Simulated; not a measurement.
# The series with 73 electrons, Ta to Ac¹⁶⁺

The task here is to estimate one member of a computed series from the others.

Method: Dirac Kohn-Sham, LDA (Slater exchange, Perdew-Wang correlation), spin-unpolarised, spherical densities, point nucleus; open shells fill j = l - 1/2 first. Code: a radial shooting solver on a logarithmic mesh, Libxc functionals.

## The atom as given

```
electrons     : 73
ions          : Ta, W⁺, Re²⁺, Os³⁺, Ir⁴⁺, Pt⁵⁺, Au⁶⁺, Hg⁷⁺, Tl⁸⁺, Pb⁹⁺, Bi¹⁰⁺, Po¹¹⁺, At¹²⁺, Rn¹³⁺, Fr¹⁴⁺, Ra¹⁵⁺, Ac¹⁶⁺
configuration : NIST ground configuration of each
```

The first run:

The run's settings:

```text
Z 73
configuration [Xe] 4f14 5d3 6s2
relativity Dirac
functional lda,pw
spin unpolarised
j_filling energy
nucleus point
c 137.035999084
```

Steps of the session up to this table: Ta, [Xe] 4f14 5d3 6s2; W⁺, [Xe] 4f14 5d4 6s1; Re²⁺, [Xe] 4f14 5d5; Os³⁺, [Xe] 4f14 5d5; Ir⁴⁺, [Xe] 4f14 5d5; Pt⁵⁺, [Xe] 4f14 5d5; Au⁶⁺, [Xe] 4f14 5d5; Hg⁷⁺, [Xe] 4f14 5d5; Tl⁸⁺, [Xe] 4f14 5d5; Pb⁹⁺, [Xe] 4f14 5d5; Bi¹⁰⁺, [Xe] 4f14 5d5; Po¹¹⁺, [Xe] 4f14 5d5; At¹²⁺, [Xe] 4f14 5d5; Rn¹³⁺, [Xe] 4f14 5d5; Fr¹⁴⁺, [Xe] 4f14 5d5; Ra¹⁵⁺, [Xe] 4f14 5d5; Ac¹⁶⁺, [Xe] 4f14 5d5.

One table of the session follows, with a row left open; its other results are not shown here.

| ion | E (hartree) | ε(5p3/2) (eV) | ε(4f5/2) (eV) | ε(4f7/2) (eV) | ε(5d3/2) (eV) |
| --- | --- | --- | --- | --- | --- |
| Ta | ? | ? | ? | ? | ? |
| W⁺ | -16156.1538 | -47.740 | -41.609 | -39.368 | -12.178 |
| Re²⁺ | -16707.2246 | -60.478 | -60.119 | -57.603 | -22.059 |
| Os³⁺ | -17269.9192 | -77.693 | -84.159 | -81.348 | -35.774 |
| Ir⁴⁺ | -17844.2710 | -96.821 | -110.93 | -107.80 | -51.398 |
| Pt⁵⁺ | -18430.3772 | -117.63 | -140.17 | -136.70 | -68.720 |
| Au⁶⁺ | -19028.3475 | -140.00 | -171.71 | -167.87 | -87.612 |
| Hg⁷⁺ | -19638.3013 | -163.83 | -205.44 | -201.21 | -107.99 |
| Tl⁸⁺ | -20260.3671 | -189.07 | -241.28 | -236.64 | -129.78 |
| Pb⁹⁺ | -20894.6820 | -215.67 | -279.17 | -274.09 | -152.96 |
| Bi¹⁰⁺ | -21541.3912 | -243.60 | -319.06 | -313.51 | -177.48 |
| Po¹¹⁺ | -22200.6483 | -272.85 | -360.91 | -354.86 | -203.32 |
| At¹²⁺ | -22872.6156 | -303.38 | -404.70 | -398.11 | -230.46 |
| Rn¹³⁺ | -23557.4639 | -335.19 | -450.38 | -443.23 | -258.87 |
| Fr¹⁴⁺ | -24255.3734 | -368.26 | -497.95 | -490.21 | -288.55 |
| Ra¹⁵⁺ | -24966.5338 | -402.58 | -547.38 | -539.01 | -319.49 |
| Ac¹⁶⁺ | -25691.1450 | -438.14 | -598.66 | -589.62 | -351.67 |

**Question.** Estimate the row for Ta.

As computed: E (hartree): -15616.6869; ε(5p3/2) (eV): -36.730; ε(4f5/2) (eV): -25.537; ε(4f7/2) (eV): -23.551; ε(5d3/2) (eV): -3.936. In the column «E (hartree)» it is the highest.

Cost: 17 timed runs behind this took 0.22 to 0.26 s of wall time each (median 0.23 s), on one thread (processor not recorded).
